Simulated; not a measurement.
# Ge3P2: from a guess to a relaxed structure, part 4 of 4

The task: take a trial cell of Ge3P2 to zero force and stress.

DFT PBE, scalar-relativistic, plane waves, PAW. The steps go on from the part before.

## (6) Second relaxation, mesh chosen anew

Input file input.yaml:

```yaml
crystal:
  lattice:
    - [6.016250895, 0.0, 0.0]
    - [-3.0081254475, 5.2102261106, 0.0]
    - [0.0, 0.0, 6.6257295362]
  atoms:
    - { symbol: Ge, position: [0.359491987, 0.0811368206, 0.25] }
    - { symbol: Ge, position: [0.640508013, 0.9188631794, 0.75] }
    - { symbol: Ge, position: [0.9188631794, 0.2783551665, 0.25] }
    - { symbol: Ge, position: [0.0811368206, 0.7216448335, 0.75] }
    - { symbol: Ge, position: [0.7216448335, 0.640508013, 0.25] }
    - { symbol: Ge, position: [0.2783551665, 0.359491987, 0.75] }
    - { symbol: P, position: [0.3333333333, 0.6666666667, 0.25] }
    - { symbol: P, position: [0.6666666667, 0.3333333333, 0.75] }
    - { symbol: P, position: [0.0, 0.0, 0.0] }
    - { symbol: P, position: [0.0, 0.0, 0.5] }
basis:
  ecutwfc: 420
kpoints:
  mp_grid: { grid: [6, 6, 6] }
hamiltonian:
  xc: pbe
scf:
  occupations: { method: gaussian, width: 0.1 }
output:
  forces: true
  stress: true
  eigenvalues: true
relax:
  adjacent_minimum: "off"
  f_tol: 0.01
  max_steps: 80
  cell: { stress_tol: 0.05 }
```

On the command line:

```console
$ dft run input.yaml --threads 1 --pin off --max-ram 2560MiB --backend cpu --events-out ev --progress --plain --runs-dir out
```

Log:

```text
Warning: RAYON_NUM_THREADS=1 ignored (pool sized by the plan → 1); use --threads N
Engine: dft, x86_64-unknown-linux-gnu
Pseudopotentials: kind: paw
Pseudopotential: Ge, paw, valence charge 14, recommended cutoff 420 eV (normal), Ge.paw
Pseudopotential: P, paw, valence charge 5, recommended cutoff 420 eV (normal), P.paw
Functional definition: PBE
  parameter kappa = 0.804
  parameter beta = 0.06672455060314922
  exchange = pbe_x(kappa = kappa, mu = beta*pi^2/3)
  correlation = pbe_c(beta = beta)
Crystal: 10 atoms, lattice volume = 207.690 Å³
Basis set: ecut = 420 eV, 4025 PW (Γ), exchange–correlation on 90×90×90 points (8 copies of the dense FFT grid, shifted against one another)
Bands: 63, of which v1, the nominal top of the filled ones, is band 52 counted from 1 (51 counted from 0)
Symmetry: 12 space group operations
Space group: P63/m (ITA 176), of the structure as read, at distance tolerance 5.9e-5 Å
k-points: 32 of 216
Non-local potential: Ge, projectors of the file, l = 0: 2, l = 1: 2, l = 2: 3, l = 3: 1
Non-local potential: P, projectors of the file, l = 0: 2, l = 1: 2, l = 2: 2
PAW form: soft (Blöchl's): semilocal exchange-correlation on the pseudo side does not see the compensation charge
PAW one-centre angular grid: Ge, 590 points (default); XC on 64 Gauss nodes
PAW one-centre angular grid: P, 110 points (default); XC on 64 Gauss nodes
Initial density: superposition of atomic densities (neutral atoms: chi_scale 0, normalization atom), corrected by the library's trained network
Initial wavefunctions: pseudopotential atomic-orbital guess
Functional: x = pbe(κ = 0.804, μ = 0.2195149727645171), c = pbe(β = 0.06672455060314922)
SCF iter   1: F=—  HF=-28790.061920 eV  |F-HF|=—  |Δ(HF+E_count)|=         —  Δρ=2.50e-3  dr2=1.85e-2  ethr=1.77e-3  ⟨swp⟩=7.7  Hψ=8320  notcnv=0  defer=1
preconditioner: auto → Kerker (q_TF=auto, 2.431 Å⁻¹)  [metal: Δε(μ)=0.064 eV  Ē_g=19.013 eV  σ=0.100 eV  W_gap=0.34  n_scr=58 (ndim 8)  ℏωp=26.3 eV  f_vac=0.000  D(μ)=2.39/eV (n_scr^D=8)]
SCF iter   2: F=—  HF=-28790.056813 eV  |F-HF|=—  |Δ(HF+E_count)|=   5.11e-3  Δρ=1.45e-3  dr2=5.44e-3  ethr=1.78e-5  ⟨swp⟩=2.8  Hψ=4093  notcnv=0  defer=3
SCF iter   3: F=—  HF=-28790.056750 eV  |F-HF|=—  |Δ(HF+E_count)|=   6.25e-5  Δρ=5.80e-4  dr2=7.73e-4  ethr=5.23e-6  ⟨swp⟩=2.0  Hψ=3555  notcnv=0  defer=3
SCF iter   4: F=—  HF=-28790.056253 eV  |F-HF|=—  |Δ(HF+E_count)|=   4.97e-4  Δρ=2.45e-4  dr2=1.60e-4  ethr=7.44e-7  ⟨swp⟩=2.0  Hψ=3544  notcnv=0  defer=3
SCF iter   5: F=—  HF=-28790.056245 eV  |F-HF|=—  |Δ(HF+E_count)|=   8.25e-6  Δρ=7.72e-5  dr2=1.13e-5  ethr=1.54e-7  ⟨swp⟩=2.0  Hψ=3563  notcnv=0  defer=3
SCF iter   6: F=—  HF=-28790.056257 eV  |F-HF|=—  |Δ(HF+E_count)|=   1.19e-5  Δρ=2.54e-5  dr2=1.40e-6  ethr=1.09e-8  ⟨swp⟩=2.0  Hψ=3560  notcnv=0  defer=3
SCF iter   7: F=—  HF=-28790.056257 eV  |F-HF|=—  |Δ(HF+E_count)|=   2.51e-7  Δρ=6.18e-6  dr2=1.15e-7  ethr=1.35e-9  ⟨swp⟩=2.0  Hψ=3560  notcnv=0  defer=3
SCF iter   8: F=-28790.056257 eV  HF=-28790.056257 eV  |F-HF|=2.28e-9  |Δ(HF+E_count)|=   7.00e-9  Δρ=1.42e-6  dr2=8.00e-9  ethr=9.62e-11  ⟨swp⟩=9.5  Hψ=8389  notcnv=0
SCF 1 converged in 8 iterations: F = -28790.056257 eV  dr2 = 8.00e-9
relax step   1: F+E_penalty+E_count = -28790.05625692 eV  Δ(F+E_penalty+E_count) = +0.000e0 eV  max|allowed force component| = 4.944e-3 eV/Å  Δτ_max = 0.0000 Å  P = -0.001 GPa  Ω = 207.690 Å³  (8 SCF iters, dr2 threshold 1.00e-7 eV, accepted)
Initial density: handed on by an earlier stage of this run
Initial wavefunctions: pseudopotential atomic-orbital guess (no wavefunctions were taken with the density)
iter 1 solved again at ethr=2.89e-7 eV; its pass at ethr=3.10e-3 eV (dr2=3.00e-4 eV) is discarded
SCF iter   1: F=—  HF=-28790.056243 eV  |F-HF|=—  |Δ(HF+E_count)|=         —  Δρ=2.73e-6  dr2=1.15e-8  ethr=2.89e-7  ⟨swp⟩=4.0  Hψ=12896  notcnv=0
eigensolver tolerance schedule: the retry pair's looser diagonalisation over-reported the residual by 26038.21 of it (diagonalisation noise at an unbounded share of the residual, at the tolerance the schedule requests for it); recorded, not acted on — ethr = c·dr2/N_el stays at c = 1.0e-1
preconditioner: auto → Kerker (q_TF=auto, 2.431 Å⁻¹)  [metal: Δε(μ)=0.051 eV  Ē_g=19.017 eV  σ=0.100 eV  W_gap=0.27  n_scr=58 (ndim 8)  ℏωp=26.3 eV  f_vac=0.000  D(μ)=2.42/eV (n_scr^D=8)]
SCF iter   2: F=—  HF=-28790.056257 eV  |F-HF|=—  |Δ(HF+E_count)|=   1.39e-5  Δρ=1.71e-6  dr2=7.49e-9  ethr=1.11e-11  ⟨swp⟩=4.2  Hψ=5720  notcnv=0
SCF iter   3: F=—  HF=-28790.056257 eV  |F-HF|=—  |Δ(HF+E_count)|=   3.57e-9  Δρ=1.07e-6  dr2=4.59e-9  ethr=7.20e-12  ⟨swp⟩=2.0  Hψ=3008  notcnv=0
SCF iter   4: F=—  HF=-28790.056257 eV  |F-HF|=—  |Δ(HF+E_count)|=   1.25e-9  Δρ=1.09e-6  dr2=1.39e-9  ethr=4.41e-12  ⟨swp⟩=2.0  Hψ=3682  notcnv=0
SCF iter   5: F=—  HF=-28790.056257 eV  |F-HF|=—  |Δ(HF+E_count)|=   1.17e-9  Δρ=7.32e-7  dr2=6.19e-10  ethr=1.34e-12  ⟨swp⟩=2.0  Hψ=3136  notcnv=0
SCF iter   6: F=—  HF=-28790.056257 eV  |F-HF|=—  |Δ(HF+E_count)|=  4.58e-10  Δρ=4.09e-7  dr2=2.08e-10  ethr=1.00e-12  ⟨swp⟩=2.0  Hψ=2976  notcnv=0
SCF iter   7: F=-28790.056257 eV  HF=-28790.056257 eV  |F-HF|=5.82e-11  |Δ(HF+E_count)|=  1.67e-10  Δρ=1.59e-7  dr2=3.28e-11  ethr=1.00e-12  ⟨swp⟩=7.0  Hψ=7615  notcnv=0
SCF 2 converged in 7 iterations: F = -28790.056257 eV  dr2 = 3.28e-11
relax step   2: F+E_penalty+E_count = -28790.05625692 eV  Δ(F+E_penalty+E_count) = -2.696e-9 eV  max|allowed force component| = 4.939e-3 eV/Å  Δτ_max = 0.0000 Å  P = -0.001 GPa  Ω = 207.690 Å³  stress off target by 2.38e-2 GPa  SCF on the basis re-selected at this cell (its energy is not comparable with the rows above)  (7 SCF iters)
basis re-selected at this cell: Δ(F+E_penalty+E_count) = -2.696e-9 eV, ΔP = -0.000 GPa vs the last step (what re-selecting the basis moved, of the pressure what is left beyond the Pulay correction that the steps carried, after the strain that the cell walked since its last selection, with what the two solves' SCF thresholds leave and, on support functions, any second-order correction that the steps lacked; it is no measure of the basis error at this ecutwfc). This SCF's stress stands 2.38e-2 GPa from its target on what of the cell is left free (relax.cell.stress_tol is 5.00e-2 GPa) and its largest allowed force component is 4.94e-3 eV/Å (relax.f_tol is 1.00e-2 eV/Å): within both
SCF converged after 7 iterations
Free energy (F): -28790.056257 eV
Harris-Foulkes:  -28790.056257 eV  (|F-HF|=5.82e-11)
Internal energy: -28790.044154 eV  (E = F + TS)
E sigma→0 (E₀):  -28790.050205 eV
Entropy (-TS):   -0.012103 eV (-1.210 meV/atom)
Fermi energy:    8.273528 eV
--- Per-component energies (eV) ---
  E_band       = -868.705776
  E_kinetic    = 935.979514
  E_local      = -15036.875873  (includes V_loc(G=0)·N_el)
  E_nonlocal   = 2627.132304
  E_hartree    = 6549.141794
  E_xc         = -695.793452
  E_vxc        = -625.135761  (∫ρ·V_xc dr)
  E_paw        = -14375.123361  (= ΣΔE_a)
  E_vpaw       = -1868.092176  (= ΣTr[D̂ρ^β])
  E_aug_tail   = 0.001941  (compensation charges beyond the density's cutoff)
  E_ewald      = -8794.507022
  E_smearing   = -0.012103  (= −TS)
  E_closure    = -0.000000  (closes the sum)
  Σ components = -28790.056257   (vs F -28790.056257, Δ=0.00e0)
--- Forces (eV/Å), atoms counted from 1 ---
  atom   1  Ge    -0.00350927    -0.00367747     0.00000000
  atom   2  Ge     0.00350927     0.00367747     0.00000000
  atom   3  Ge     0.00493942    -0.00120038     0.00000000
  atom   4  Ge    -0.00493942     0.00120038     0.00000000
  atom   5  Ge    -0.00143015     0.00487785     0.00000000
  atom   6  Ge     0.00143015    -0.00487785     0.00000000
  atom   7  P     -0.00000000    -0.00000000     0.00000000
  atom   8  P      0.00000000     0.00000000     0.00000000
  atom   9  P     -0.00000000     0.00000000     0.00000000
  atom  10  P      0.00000000     0.00000000     0.00000000
  max |Σ_I F_I| component: 7.40e-17 eV/Å
--- Stress (GPa, compression-positive) ---
       -0.013711       0.000000       0.000000
       -0.000000      -0.013711       0.000000
        0.000000       0.000000       0.023766
  P = ⅓ Tr σ = -0.0012 GPa (-0.012 kbar)
--- Band table (eV; the first three rows and the last of 32) ---
  k-point 0: bands = ["-16.5094", "-16.5052", "-16.5020", "-16.4978", "-16.4869", "-16.4869", "-16.4866", "-16.4866", "-16.4864", "-16.4864", "-16.4832", "-16.4832", "-16.4654", "-16.4647", "-16.4598", "-16.4598", "-16.4581", "-16.4581", "-16.4515", "-16.4512", "-16.4512", "-16.4468", "-16.4468", "-16.4464", "-16.4367", "-16.4367", "-16.4365", "-16.4365", "-16.4306", "-16.4289", "-5.2950", "-3.1681", "-2.0243", "-1.9555", "-0.0375", "-0.0375", "0.0026", "0.6115", "0.6115", "2.3340", "3.2299", "3.8574", "3.8574", "4.4302", "4.4302", "4.8017", "4.8017", "5.0405", "6.8496", "7.3725", "8.4662", "8.4662", "9.1274", "9.1274", "9.4768", "11.2145", "11.2145", "11.8542", "11.8714", "12.0354", "12.6574", "13.1076", "13.1076"]
  k-point 1: bands = ["-16.5087", "-16.5050", "-16.5021", "-16.4985", "-16.4873", "-16.4873", "-16.4871", "-16.4871", "-16.4856", "-16.4856", "-16.4833", "-16.4833", "-16.4653", "-16.4647", "-16.4597", "-16.4597", "-16.4582", "-16.4582", "-16.4512", "-16.4508", "-16.4508", "-16.4470", "-16.4470", "-16.4468", "-16.4367", "-16.4367", "-16.4365", "-16.4365", "-16.4305", "-16.4290", "-5.2132", "-3.4937", "-1.9247", "-1.8615", "0.0115", "0.0115", "0.2489", "0.5822", "0.5822", "2.2348", "3.1384", "3.7663", "3.7663", "3.9282", "3.9282", "5.4110", "5.5164", "5.5164", "6.0601", "7.4850", "8.4501", "8.4501", "9.3028", "9.3028", "10.0812", "11.1441", "11.1441", "11.3071", "11.4781", "12.0836", "12.9545", "13.1145", "13.1145"]
  k-point 2: bands = ["-16.5070", "-16.5048", "-16.5023", "-16.5004", "-16.4877", "-16.4877", "-16.4874", "-16.4874", "-16.4848", "-16.4848", "-16.4836", "-16.4836", "-16.4651", "-16.4648", "-16.4595", "-16.4595", "-16.4586", "-16.4586", "-16.4503", "-16.4499", "-16.4499", "-16.4478", "-16.4477", "-16.4477", "-16.4366", "-16.4366", "-16.4365", "-16.4365", "-16.4302", "-16.4293", "-4.9707", "-4.0599", "-1.8452", "-1.7346", "0.1454", "0.1454", "0.4853", "0.4853", "0.8803", "1.9695", "3.1524", "3.5520", "3.5520", "3.5781", "3.5781", "4.7348", "6.2559", "6.5022", "6.5022", "7.6733", "8.1642", "8.1642", "9.8682", "9.8682", "9.9641", "10.7260", "10.9398", "10.9398", "11.3910", "12.0016", "12.4158", "12.4158", "12.9212"]
  k-point 31: bands = ["-16.4987", "-16.4987", "-16.4982", "-16.4982", "-16.4945", "-16.4945", "-16.4938", "-16.4938", "-16.4858", "-16.4858", "-16.4835", "-16.4835", "-16.4694", "-16.4694", "-16.4605", "-16.4605", "-16.4595", "-16.4595", "-16.4506", "-16.4506", "-16.4496", "-16.4496", "-16.4478", "-16.4478", "-16.4403", "-16.4403", "-16.4286", "-16.4286", "-16.4218", "-16.4218", "-3.8269", "-3.8269", "-2.9312", "-2.9312", "-1.3943", "-1.3943", "1.4585", "1.4585", "1.9532", "1.9532", "4.3528", "4.3528", "4.3592", "4.3592", "5.6910", "5.6910", "6.0486", "6.0486", "6.9955", "6.9955", "8.1688", "8.1688", "9.0479", "9.0479", "9.4290", "9.4290", "9.8150", "9.8150", "10.1129", "10.1129", "11.8590", "11.8590", "11.9941"]
--- Relaxed structure (1 steps of the walk, 1 accepted, 1 SCFs on fresh bases) ---
  F+E_penalty+E_count = -28790.05625692 eV   max|allowed force component| = 4.939e-3 eV/Å   (the final SCF, on the basis selected at the relaxed cell)
  cell:  # Å, volume = 207.6903 Å³
    - [6.016250894993727, 0.0, 0.0]
    - [-3.0081254474968633, 5.210226110605433, 0.0]
    - [0.0, 0.0, 6.6257295362]
  atoms:
    - { symbol: Ge, position: [0.3594919870333333, 0.08113682056666666, 0.24999999999999997] }
    - { symbol: Ge, position: [0.6405080129666667, 0.9188631794333334, 0.75] }
    - { symbol: Ge, position: [0.9188631794333333, 0.27835516646666664, 0.24999999999999997] }
    - { symbol: Ge, position: [0.08113682056666671, 0.7216448335333334, 0.75] }
    - { symbol: Ge, position: [0.7216448335333333, 0.6405080129666668, 0.24999999999999997] }
    - { symbol: Ge, position: [0.27835516646666664, 0.3594919870333334, 0.75] }
    - { symbol: P, position: [0.33333333333333337, 0.6666666666666669, 0.24999999999999997] }
    - { symbol: P, position: [0.6666666666666667, 0.33333333333333337, 0.75] }
    - { symbol: P, position: [0.0, 0.0, 0.0] }
    - { symbol: P, position: [0.0, 0.0, 0.49999999999999994] }
```

It took 26 s on 1 thread of Intel Xeon 6985P-C at 2.30GHz (Granite Rapids), shared host; peak memory 0.69 GiB.

Step by step:

```csv
step,E - E(step 1) (eV/cell),largest force component (eV/Å),pressure (GPa),volume (Å³)
1,0.0000,0.0049,0.00,207.69
2,0.0000,0.0049,0.00,207.69
```

Step 1 is the start. Step 2 repeats the geometry before it on a plane-wave basis chosen anew for that cell, so its energy need not be comparable with the rows above.

|  | before | after | change |
| --- | --- | --- | --- |
| a (Å) | 6.016 | 6.016 | 0.0 % |
| b (Å) | 6.016 | 6.016 | 0.0 % |
| c (Å) | 6.626 | 6.626 | 0.0 % |
| volume (Å³/atom) | 20.77 | 20.77 | 0.0 % |
| shortest distance (Å) | 2.419 | 2.419 | 0.0 % |
| space group (0.01 Å) | P6_3/m | P6_3/m | same |

The run keeps the 12 symmetry operations of the start, so it could not have lowered the symmetry.

## (7) What came out

The summary covers parts 1 to 4. Changes of volume or cell count from the first structure of part 1.

```
                              quantity                                                                       value
symmetry at the end (tolerance 0.05 Å)                                                space group P6_3/m (No. 176)
                     conventional cell  a = 6.016 Å, b = 6.016 Å, c = 6.626 Å, α = 90.00°, β = 90.00°, γ = 120.00°
                                volume                                                               20.77 Å³/atom
     energy over the elements, black P                                                               +0.25 eV/atom
                       gap on the mesh                                                                none (metal)
```

What this shows: The space group P6_3/m (No. 176) is kept, and the volume per atom shrinks by 9.0 % from the first guess. With a positive formation energy it can't be a ground state. No finished test with a distortion of lower symmetry is shown, so the end may be a saddle point.
